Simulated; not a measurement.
**TiAl3: how settings move the results**

The task, for TiAl3: test the functional.

Program: an electronic-structure code. Level of theory: DFT PBEsol, scalar-relativistic, plane waves, PAW for the base; runs at other levels say so in their headings and inputs. These are calculated values, not measurements.

1 further run of the same task is left out (set aside as unsound or not needed).

## (1) The structure to begin with

It takes space group Pmm2 (No. 25, orthorhombic). The conventional cell has a = 2.840 Å, b = 4.681 Å, c = 4.901 Å, α = 90.00°, β = 90.00°, γ = 90.00°. Ti (site symmetry mm2) is surrounded by 10 Al at 2.83 to 2.85 Å and 2 Ti at 2.84 Å. Around Al (site symmetry mm2) lie 4 Ti at 2.83 to 2.84 Å and 8 Al at 2.84 to 2.86 Å. Al (site symmetry mm2) is surrounded by 8 Al at 2.81 to 2.86 Å and 4 Ti at 2.85 Å. Around Al (site symmetry mm2) lie 10 Al at 2.81 to 2.86 Å and 2 Ti at 2.85 Å.

Coordinates:

```xyz
4
Lattice="2.8397 0.0000 0.0000 0.0000 4.6813 0.0000 0.0000 0.0000 4.9007" Properties=species:S:1:pos:R:3 pbc="T T T"
Ti    0.0000    2.3406    0.8131
Al    1.4198    2.3406    3.2701
Al    1.4198    0.0000    1.6217
Al    0.0000    0.0000    4.0965
```

The structure comes from the Materials Project (structure only); it is used as listed.

## (2) The base run, which the others are set against

input.yaml

```yaml
crystal:
  lattice:
    - [2.839677, 0.0, 0.0]
    - [0.0, 4.681264, 0.0]
    - [0.0, 0.0, 4.900742]
  atoms:
    - { symbol: Ti, position: [0.0, 0.5, 0.165916] }
    - { symbol: Al, position: [0.5, 0.5, 0.667271] }
    - { symbol: Al, position: [0.5, 0.0, 0.330912] }
    - { symbol: Al, position: [0.0, 0.0, 0.8359] }
basis:
  ecutwfc: 420
kpoints:
  mp_grid: { grid: [14, 10, 10] }
hamiltonian:
  xc: pbesol
scf:
  occupations: { method: gaussian, width: 0.1 }
output:
  forces: true
  stress: true
  eigenvalues: true
  populations: true
  write_density: true
  write_potential: true
  elf: true
  volumetric_format: npy
```

Its results, from an earlier run: -1012.1261 eV/atom at zero smearing, pressure -2.44 GPa, largest force 0.048 eV/Å, no gap on the mesh, in 6 SCF cycles and 20 s.

## (3) Functional set to LDA

Changes to input.yaml since step 2:

```diff
@@ -15,3 +15,3 @@
 hamiltonian:
-  xc: pbesol
+  xc: lda
 scf:
@@ -22,6 +22 @@
   eigenvalues: true
-  populations: true
-  write_density: true
-  write_potential: true
-  elf: true
-  volumetric_format: npy
```

Started as:

```sh
dft run input.yaml --threads 1 --pin off --max-ram 2560MiB --backend cpu --events-out ev --progress --plain --runs-dir out
```

The program printed:

```text
Warning: RAYON_NUM_THREADS=1 ignored (pool sized by the plan → 1); use --threads N
Engine: dft, x86_64-unknown-linux-gnu
Pseudopotentials: kind: paw
Pseudopotential: Ti, paw, valence charge 12, recommended cutoff 420 eV (normal), Ti.paw
Pseudopotential: Al, paw, valence charge 3, recommended cutoff 420 eV (normal), Al.paw
Functional definition: SPW92
  exchange = slater_x
  correlation = pw_c
Crystal: 4 atoms, lattice volume = 65.147 Å³
Basis set: ecut = 420 eV, 1279 PW (Γ)
Bands: 15, of which v1, the nominal top of the filled ones, is band 11 counted from 1 (10 counted from 0)
Symmetry: 4 space group operations
Space group: Pmm2 (ITA 25), of the structure as read, at distance tolerance 4.0e-5 Å
k-points: 288 of 1400 (time reversal used)
Non-local potential: Ti, projectors of the file, l = 0: 3, l = 1: 2, l = 2: 3, l = 3: 1
Non-local potential: Al, projectors of the file, l = 0: 2, l = 1: 2, l = 2: 1
PAW form: soft (Blöchl's): semilocal exchange-correlation on the pseudo side does not see the compensation charge
PAW frozen core: Ti, regenerated for the run's functional, and the local potential with it (the file was generated under x = pbe(κ = 0.804, μ = 0.2195149727645171), c = pbe(β = 0.06672455060314922))
PAW frozen core: Al, regenerated for the run's functional, and the local potential with it (the file was generated under x = pbe(κ = 0.804, μ = 0.2195149727645171), c = pbe(β = 0.06672455060314922))
PAW one-centre angular grid: Ti, 590 points (default); XC on 64 Gauss nodes
PAW one-centre angular grid: Al, 110 points (default); XC on 64 Gauss nodes
Initial density: superposition of atomic densities (neutral atoms: chi_scale 0, normalization atom), corrected by the library's trained network
Initial wavefunctions: pseudopotential atomic-orbital guess
Functional: x = slater, c = lda
SCF iter   1: F=—  HF=-3989.896727 eV  |F-HF|=—  |Δ(HF+E_count)|=         —  Δρ=5.00e-3  dr2=2.55e-2  ethr=1.77e-3  ⟨swp⟩=5.7  Hψ=25379  notcnv=0
preconditioner: auto → Kerker (q_TF=auto, 2.259 Å⁻¹)  [metal: Δε(μ)=0.013 eV  Ē_g=5.211 eV  σ=0.100 eV  W_gap=0.07  n_scr=10 (ndim 8)  ℏωp=16.6 eV  f_vac=0.000  D(μ)=2.79/eV (n_scr^D=22)]
SCF iter   2: F=—  HF=-3989.892993 eV  |F-HF|=—  |Δ(HF+E_count)|=   3.73e-3  Δρ=3.01e-3  dr2=8.62e-3  ethr=1.22e-4  ⟨swp⟩=1.0  Hψ=6625  notcnv=0
SCF iter   3: F=—  HF=-3989.890930 eV  |F-HF|=—  |Δ(HF+E_count)|=   2.06e-3  Δρ=3.53e-4  dr2=1.11e-4  ethr=4.10e-5  ⟨swp⟩=2.3  Hψ=5912  notcnv=0
SCF iter   4: F=—  HF=-3989.890891 eV  |F-HF|=—  |Δ(HF+E_count)|=   3.90e-5  Δρ=8.79e-5  dr2=6.58e-6  ethr=5.28e-7  ⟨swp⟩=2.4  Hψ=5967  notcnv=0
SCF iter   5: F=—  HF=-3989.890886 eV  |F-HF|=—  |Δ(HF+E_count)|=   4.54e-6  Δρ=1.81e-5  dr2=1.87e-7  ethr=3.13e-8  ⟨swp⟩=2.3  Hψ=6098  notcnv=0
SCF iter   6: F=-3989.890886 eV  HF=-3989.890886 eV  |F-HF|=9.05e-9  |Δ(HF+E_count)|=   7.23e-8  Δρ=4.29e-6  dr2=1.09e-8  ethr=4.76e-10  ⟨swp⟩=5.3  Hψ=18694  notcnv=0
SCF 1 converged in 6 iterations: F = -3989.890886 eV  dr2 = 1.09e-8
SCF converged after 6 iterations
Free energy (F): -3989.890886 eV
Harris-Foulkes:  -3989.890886 eV  (|F-HF|=9.05e-9)
Internal energy: -3989.876805 eV  (E = F + TS)
E sigma→0 (E₀):  -3989.883846 eV
Entropy (-TS):   -0.014081 eV (-3.520 meV/atom)
Fermi energy:    9.094631 eV
--- Per-component energies (eV) ---
  E_band       = -159.434160
  E_kinetic    = 341.958553
  E_local      = -1297.656172  (includes V_loc(G=0)·N_el)
  E_nonlocal   = 45.715430
  E_hartree    = 572.447740
  E_xc         = -215.063192
  E_vxc        = -210.034736  (∫ρ·V_xc dr)
  E_paw        = -2329.353006  (= ΣΔE_a)
  E_vpaw       = -184.315825  (= ΣTr[D̂ρ^β])
  E_aug_tail   = 0.000089  (compensation charges beyond the density's cutoff)
  E_ewald      = -1108.419348
  E_core_change = 0.493100  (= ΣΔE_core)
  E_smearing   = -0.014081  (= −TS)
  E_closure    = 0.000000  (closes the sum)
  Σ components = -3989.890886   (vs F -3989.890886, Δ=0.00e0)
--- Forces (eV/Å), atoms counted from 1 ---
  atom   1  Ti     0.00000000     0.00000000    -0.06269740
  atom   2  Al     0.00000000     0.00000000     0.01098097
  atom   3  Al     0.00000000     0.00000000    -0.03673247
  atom   4  Al     0.00000000     0.00000000     0.08843113
  max |Σ_I F_I| component: 1.78e-5 eV/Å
--- Stress (GPa, compression-positive) ---
       -6.470535       0.000000       0.000000
        0.000000      -4.326622       0.000000
        0.000000       0.000000      -4.487220
  P = ⅓ Tr σ = -5.0948 GPa (-50.948 kbar)
--- Band table (eV; the first three rows and the last of 288) ---
  k-point 0: bands = ["-46.8110", "-23.4495", "-23.4425", "-23.0837", "-0.9739", "4.0515", "5.3172", "5.6895", "6.4902", "8.3414", "8.7252", "11.4015", "11.4688", "11.8058", "11.9358"]
  k-point 1: bands = ["-46.8110", "-23.4495", "-23.4427", "-23.0837", "-0.9132", "3.6640", "5.4047", "5.6963", "6.8887", "8.3209", "8.6853", "11.3906", "11.3999", "11.4700", "11.8566"]
  k-point 2: bands = ["-46.8110", "-23.4495", "-23.4433", "-23.0837", "-0.7335", "2.9151", "5.6210", "5.7146", "7.6465", "8.2667", "8.5402", "11.0278", "11.3625", "11.4731", "11.6821"]
  k-point 287: bands = ["-46.7550", "-23.5346", "-23.3977", "-23.3882", "5.3677", "5.3924", "5.6108", "5.8700", "6.3762", "6.3936", "8.3849", "8.9289", "10.1176", "11.1379", "11.4045"]
```

Wall time 15 s (1 thread of Intel Xeon Platinum 8488C (Sapphire Rapids), shared host); peak memory 0.62 GiB.

Read-out: -997.4710 eV/atom at zero smearing, pressure -5.09 GPa, largest force 0.088 eV/Å and no gap on the mesh.

## (4) Functional set to PBE

Changes to input.yaml since step 3:

```diff
@@ -15,3 +15,3 @@
 hamiltonian:
-  xc: lda
+  xc: pbe
 scf:
```

Started as:

```sh
dft run input.yaml --threads 1 --pin off --max-ram 2560MiB --backend cpu --events-out ev --progress --plain --runs-dir out
```

The program printed:

```text
Warning: RAYON_NUM_THREADS=1 ignored (pool sized by the plan → 1); use --threads N
Engine: dft, x86_64-unknown-linux-gnu
Pseudopotentials: kind: paw
Pseudopotential: Ti, paw, valence charge 12, recommended cutoff 420 eV (normal), Ti.paw
Pseudopotential: Al, paw, valence charge 3, recommended cutoff 420 eV (normal), Al.paw
Functional definition: PBE
  parameter kappa = 0.804
  parameter beta = 0.06672455060314922
  exchange = pbe_x(kappa = kappa, mu = beta*pi^2/3)
  correlation = pbe_c(beta = beta)
Crystal: 4 atoms, lattice volume = 65.147 Å³
Basis set: ecut = 420 eV, 1279 PW (Γ), exchange–correlation on 40×64×72 points (8 copies of the dense FFT grid, shifted against one another)
Bands: 15, of which v1, the nominal top of the filled ones, is band 11 counted from 1 (10 counted from 0)
Symmetry: 4 space group operations
Space group: Pmm2 (ITA 25), of the structure as read, at distance tolerance 4.0e-5 Å
k-points: 288 of 1400 (time reversal used)
Non-local potential: Ti, projectors of the file, l = 0: 3, l = 1: 2, l = 2: 3, l = 3: 1
Non-local potential: Al, projectors of the file, l = 0: 2, l = 1: 2, l = 2: 1
PAW form: soft (Blöchl's): semilocal exchange-correlation on the pseudo side does not see the compensation charge
PAW one-centre angular grid: Ti, 590 points (default); XC on 64 Gauss nodes
PAW one-centre angular grid: Al, 110 points (default); XC on 64 Gauss nodes
Initial density: superposition of atomic densities (neutral atoms: chi_scale 0, normalization atom), corrected by the library's trained network
Initial wavefunctions: pseudopotential atomic-orbital guess
Functional: x = pbe(κ = 0.804, μ = 0.2195149727645171), c = pbe(β = 0.06672455060314922)
SCF iter   1: F=—  HF=-4113.143822 eV  |F-HF|=—  |Δ(HF+E_count)|=         —  Δρ=3.09e-3  dr2=1.18e-2  ethr=1.77e-3  ⟨swp⟩=5.7  Hψ=25217  notcnv=0
preconditioner: auto → Kerker (q_TF=auto, 2.259 Å⁻¹)  [metal: Δε(μ)=0.001 eV  Ē_g=5.272 eV  σ=0.100 eV  W_gap=0.01  n_scr=10 (ndim 8)  ℏωp=16.6 eV  f_vac=0.000  D(μ)=2.80/eV (n_scr^D=22)]
SCF iter   2: F=—  HF=-4113.142015 eV  |F-HF|=—  |Δ(HF+E_count)|=   1.81e-3  Δρ=1.80e-3  dr2=4.35e-3  ethr=5.64e-5  ⟨swp⟩=1.0  Hψ=6624  notcnv=0
SCF iter   3: F=—  HF=-4113.141096 eV  |F-HF|=—  |Δ(HF+E_count)|=   9.19e-4  Δρ=2.18e-4  dr2=5.09e-5  ethr=2.07e-5  ⟨swp⟩=2.1  Hψ=5718  notcnv=0
SCF iter   4: F=—  HF=-4113.141217 eV  |F-HF|=—  |Δ(HF+E_count)|=   1.21e-4  Δρ=5.74e-5  dr2=2.71e-6  ethr=2.42e-7  ⟨swp⟩=2.3  Hψ=5932  notcnv=0
SCF iter   5: F=—  HF=-4113.141217 eV  |F-HF|=—  |Δ(HF+E_count)|=   7.56e-7  Δρ=1.39e-5  dr2=1.80e-7  ethr=1.29e-8  ⟨swp⟩=2.5  Hψ=6462  notcnv=0
SCF iter   6: F=-4113.141216 eV  HF=-4113.141216 eV  |F-HF|=8.36e-9  |Δ(HF+E_count)|=   4.58e-8  Δρ=3.63e-6  dr2=1.01e-8  ethr=4.76e-10  ⟨swp⟩=5.1  Hψ=17092  notcnv=0
SCF 1 converged in 6 iterations: F = -4113.141216 eV  dr2 = 1.01e-8
SCF converged after 6 iterations
Free energy (F): -4113.141216 eV
Harris-Foulkes:  -4113.141216 eV  (|F-HF|=8.36e-9)
Internal energy: -4113.127198 eV  (E = F + TS)
E sigma→0 (E₀):  -4113.134207 eV
Entropy (-TS):   -0.014019 eV (-3.505 meV/atom)
Fermi energy:    9.344021 eV
--- Per-component energies (eV) ---
  E_band       = -157.430309
  E_kinetic    = 342.031738
  E_local      = -1291.046939  (includes V_loc(G=0)·N_el)
  E_nonlocal   = 39.894003
  E_hartree    = 571.988440
  E_xc         = -217.298208
  E_vxc        = -209.647110  (∫ρ·V_xc dr)
  E_paw        = -2450.276999  (= ΣΔE_a)
  E_vpaw       = -182.642697  (= ΣTr[D̂ρ^β])
  E_aug_tail   = 0.000117  (compensation charges beyond the density's cutoff)
  E_ewald      = -1108.419348
  E_smearing   = -0.014019  (= −TS)
  E_closure    = 0.000000  (closes the sum)
  Σ components = -4113.141216   (vs F -4113.141216, Δ=0.00e0)
--- Forces (eV/Å), atoms counted from 1 ---
  atom   1  Ti     0.00000000     0.00000000    -0.04509364
  atom   2  Al     0.00000000     0.00000000    -0.00102225
  atom   3  Al     0.00000000     0.00000000     0.03269284
  atom   4  Al     0.00000000     0.00000000     0.01340455
  max |Σ_I F_I| component: 1.85e-5 eV/Å
--- Stress (GPa, compression-positive) ---
       -1.345427       0.000000       0.000000
        0.000000       0.571964       0.000000
        0.000000       0.000000       0.636291
  P = ⅓ Tr σ = -0.0457 GPa (-0.457 kbar)
--- Band table (eV; the first three rows and the last of 288) ---
  k-point 0: bands = ["-47.1459", "-23.4815", "-23.4725", "-23.1159", "-0.7730", "4.2819", "5.5221", "5.8693", "6.7218", "8.5840", "8.9738", "11.6923", "11.7538", "12.0588", "12.1421"]
  k-point 1: bands = ["-47.1459", "-23.4815", "-23.4727", "-23.1159", "-0.7122", "3.8826", "5.6306", "5.8780", "7.1112", "8.5571", "8.9329", "11.6659", "11.6813", "11.7550", "12.0703"]
  k-point 2: bands = ["-47.1459", "-23.4815", "-23.4733", "-23.1159", "-0.5323", "3.1246", "5.8615", "5.9015", "7.8639", "8.4859", "8.7873", "11.3000", "11.6531", "11.7581", "11.9127"]
  k-point 287: bands = ["-47.0924", "-23.5544", "-23.4314", "-23.4199", "5.5769", "5.6431", "5.8488", "6.1005", "6.5804", "6.5896", "8.5566", "9.1647", "10.3842", "11.4193", "11.6957"]
```

It took 14 s on 1 thread of Intel Xeon Platinum 8488C (Sapphire Rapids), shared host; peak memory 0.63 GiB.

Result: -1028.2836 eV/atom at zero smearing, pressure -0.05 GPa, largest force 0.045 eV/Å and no gap on the mesh.

## (5) Functional: r2SCAN

Changes to input.yaml since step 4:

```diff
@@ -11,3 +11,3 @@
 basis:
-  ecutwfc: 420
+  ecutwfc: 500
 kpoints:
@@ -15,3 +15,3 @@
 hamiltonian:
-  xc: pbe
+  xc: r2scan
 scf:
```

Started as:

```sh
dft run input.yaml --threads 1 --pin off --max-ram 2560MiB --backend cpu --events-out ev --progress --plain --runs-dir out
```

The program printed:

```text
Warning: RAYON_NUM_THREADS=1 ignored (pool sized by the plan → 1); use --threads N
Engine: dft, x86_64-unknown-linux-gnu
Pseudopotentials: kind: paw
Pseudopotential: Ti, paw, valence charge 12, recommended cutoff 500 eV (meta_gga), Ti.paw
Pseudopotential: Al, paw, valence charge 3, recommended cutoff 500 eV (meta_gga), Al.paw
Functional definition: r2SCAN
  parameter k0 = 0.174
  parameter k1 = 0.065
  parameter a1 = 4.9479
  exchange = r2scan_x(k0 = k0, k1 = k1, a1 = a1)
  correlation = r2scan_c
Crystal: 4 atoms, lattice volume = 65.147 Å³
Basis set: ecut = 500 eV, 1651 PW (Γ), exchange–correlation on 96×144×144 points (64 copies of the dense FFT grid, shifted against one another)
Bands: 15, of which v1, the nominal top of the filled ones, is band 11 counted from 1 (10 counted from 0)
Symmetry: 4 space group operations
Space group: Pmm2 (ITA 25), of the structure as read, at distance tolerance 4.0e-5 Å
k-points: 288 of 1400 (time reversal used)
Non-local potential: Ti, projectors of the file, l = 0: 3, l = 1: 2, l = 2: 3, l = 3: 1
Non-local potential: Al, projectors of the file, l = 0: 2, l = 1: 2, l = 2: 1
PAW form: soft (Blöchl's): semilocal exchange-correlation on the pseudo side does not see the compensation charge
PAW frozen core: Ti, regenerated for the run's functional (the file was generated under x = pbe(κ = 0.804, μ = 0.2195149727645171), c = pbe(β = 0.06672455060314922))
PAW frozen core: Al, regenerated for the run's functional (the file was generated under x = pbe(κ = 0.804, μ = 0.2195149727645171), c = pbe(β = 0.06672455060314922))
PAW one-centre angular grid: Ti, 590 points (default); XC on 160 Gauss nodes
PAW one-centre angular grid: Al, 302 points (default); XC on 160 Gauss nodes
Initial density: superposition of atomic densities (neutral atoms: chi_scale 0, normalization atom), corrected by the library's trained network
Initial wavefunctions: pseudopotential atomic-orbital guess
Functional: x = r2scan, c = r2scan; τ floored in thin density (d = 2e-4 eV/Å³)
SCF iter   1: F=—  HF=-4126.608883 eV  |F-HF|=—  |Δ(HF+E_count)|=         —  Δρ=1.09e-2  dr2=1.12e-1  dr2_τ=2.39e-2  ethr=1.77e-3  ⟨swp⟩=5.6  Hψ=25432  notcnv=0
preconditioner: auto → Kerker (q_TF=auto, 2.259 Å⁻¹)  [metal: Δε(μ)=0.004 eV  Ē_g=5.719 eV  σ=0.100 eV  W_gap=0.02  n_scr=10 (ndim 8)  ℏωp=16.6 eV  f_vac=0.000  D(μ)=2.56/eV (n_scr^D=20)]
SCF iter   2: F=—  HF=-4126.646897 eV  |F-HF|=—  |Δ(HF+E_count)|=   3.80e-2  Δρ=5.09e-3  dr2=2.82e-2  dr2_τ=2.90e-3  ethr=5.35e-4  ⟨swp⟩=2.9  Hψ=10786  notcnv=0  defer=31
SCF iter   3: F=—  HF=-4126.644688 eV  |F-HF|=—  |Δ(HF+E_count)|=   2.21e-3  Δρ=2.48e-3  dr2=5.22e-3  dr2_τ=8.72e-5  ethr=1.34e-4  ⟨swp⟩=2.0  Hψ=6031  notcnv=0  defer=31
SCF iter   4: F=—  HF=-4126.644049 eV  |F-HF|=—  |Δ(HF+E_count)|=   6.39e-4  Δρ=2.92e-4  dr2=6.96e-5  dr2_τ=5.62e-6  ethr=2.49e-5  ⟨swp⟩=2.5  Hψ=6044  notcnv=0  defer=31
SCF iter   5: F=—  HF=-4126.644041 eV  |F-HF|=—  |Δ(HF+E_count)|=   8.14e-6  Δρ=8.76e-5  dr2=5.34e-6  dr2_τ=3.40e-7  ethr=3.31e-7  ⟨swp⟩=2.3  Hψ=7107  notcnv=0  defer=31
SCF iter   6: F=—  HF=-4126.644040 eV  |F-HF|=—  |Δ(HF+E_count)|=   8.02e-7  Δρ=1.98e-5  dr2=3.46e-7  dr2_τ=1.65e-8  ethr=2.54e-8  ⟨swp⟩=2.4  Hψ=5957  notcnv=0  defer=31
SCF iter   7: F=-4126.644040 eV  HF=-4126.644040 eV  |F-HF|=1.46e-8  |Δ(HF+E_count)|=   3.75e-8  Δρ=4.21e-6  dr2=1.87e-8  dr2_τ=6.81e-10  ethr=4.76e-10  ⟨swp⟩=5.4  Hψ=18504  notcnv=0
SCF 1 converged in 7 iterations: F = -4126.644040 eV  dr2 = 1.87e-8
SCF converged after 7 iterations
Free energy (F): -4126.644040 eV
Harris-Foulkes:  -4126.644040 eV  (|F-HF|=1.46e-8)
Internal energy: -4126.631157 eV  (E = F + TS)
E sigma→0 (E₀):  -4126.637599 eV
Entropy (-TS):   -0.012884 eV (-3.221 meV/atom)
Fermi energy:    9.362756 eV
--- Per-component energies (eV) ---
  E_band       = -173.121307
  E_kinetic    = 342.702605
  E_local      = -1287.007995  (includes V_loc(G=0)·N_el)
  E_nonlocal   = 37.083967
  E_hartree    = 569.647566
  E_xc         = -203.567264
  E_vxc        = -226.852971  (∫ρ·V_xc dr)
  E_paw        = -2476.636997  (= ΣΔE_a)
  E_vpaw       = -191.100196  (= ΣTr[D̂ρ^β])
  E_aug_tail   = 0.000090  (compensation charges beyond the density's cutoff)
  E_vtau       = 12.763636  (kinetic-family band-sum trace: ∫τ·v_τ [+ j·A + Jᵃ·Aᵃ] dr)
  E_ewald      = -1108.419348
  E_core_change = -0.433781  (= ΣΔE_core)
  E_smearing   = -0.012884  (= −TS)
  E_closure    = 0.000000  (closes the sum)
  Σ components = -4126.644040   (vs F -4126.644040, Δ=0.00e0)
--- Forces (eV/Å), atoms counted from 1 ---
  atom   1  Ti     0.00000000     0.00000000    -0.01757249
  atom   2  Al     0.00000000     0.00000000    -0.01961499
  atom   3  Al     0.00000000     0.00000000     0.04021280
  atom   4  Al     0.00000000     0.00000000    -0.00305700
  max |Σ_I F_I| component: 3.17e-5 eV/Å
--- Stress (GPa, compression-positive) ---
       -3.671998       0.000000       0.000000
        0.000000      -1.590378       0.000000
        0.000000       0.000000      -1.248018
  P = ⅓ Tr σ = -2.1701 GPa (-21.701 kbar)
--- Band table (eV; the first three rows and the last of 288) ---
  k-point 0: bands = ["-49.5473", "-24.8270", "-24.8156", "-24.4275", "-1.4035", "4.0209", "5.2509", "5.5212", "6.5844", "8.5529", "8.9522", "11.9382", "11.9902", "12.2220", "12.2487"]
  k-point 1: bands = ["-49.5473", "-24.8270", "-24.8158", "-24.4275", "-1.3391", "3.5647", "5.4269", "5.5347", "6.9663", "8.5089", "8.9102", "11.8650", "11.9266", "11.9915", "12.1617"]
  k-point 2: bands = ["-49.5473", "-24.8270", "-24.8165", "-24.4275", "-1.1486", "2.7399", "5.5714", "5.7127", "7.7366", "8.3940", "8.7654", "11.4970", "11.8969", "11.9949", "12.0307"]
  k-point 287: bands = ["-49.4909", "-24.8903", "-24.7743", "-24.7604", "5.2758", "5.5169", "5.7111", "5.8803", "6.3010", "6.4447", "8.3621", "9.1558", "10.4938", "11.6233", "11.9656"]
```

Run time: 34 s. Hardware: 1 thread of Intel Xeon Platinum 8488C (Sapphire Rapids), shared host; peak memory 0.81 GiB.

This run gives -1031.6594 eV/atom at zero smearing, pressure -2.17 GPa, largest force 0.040 eV/Å and no gap on the mesh.

[end of part 1 of 2]
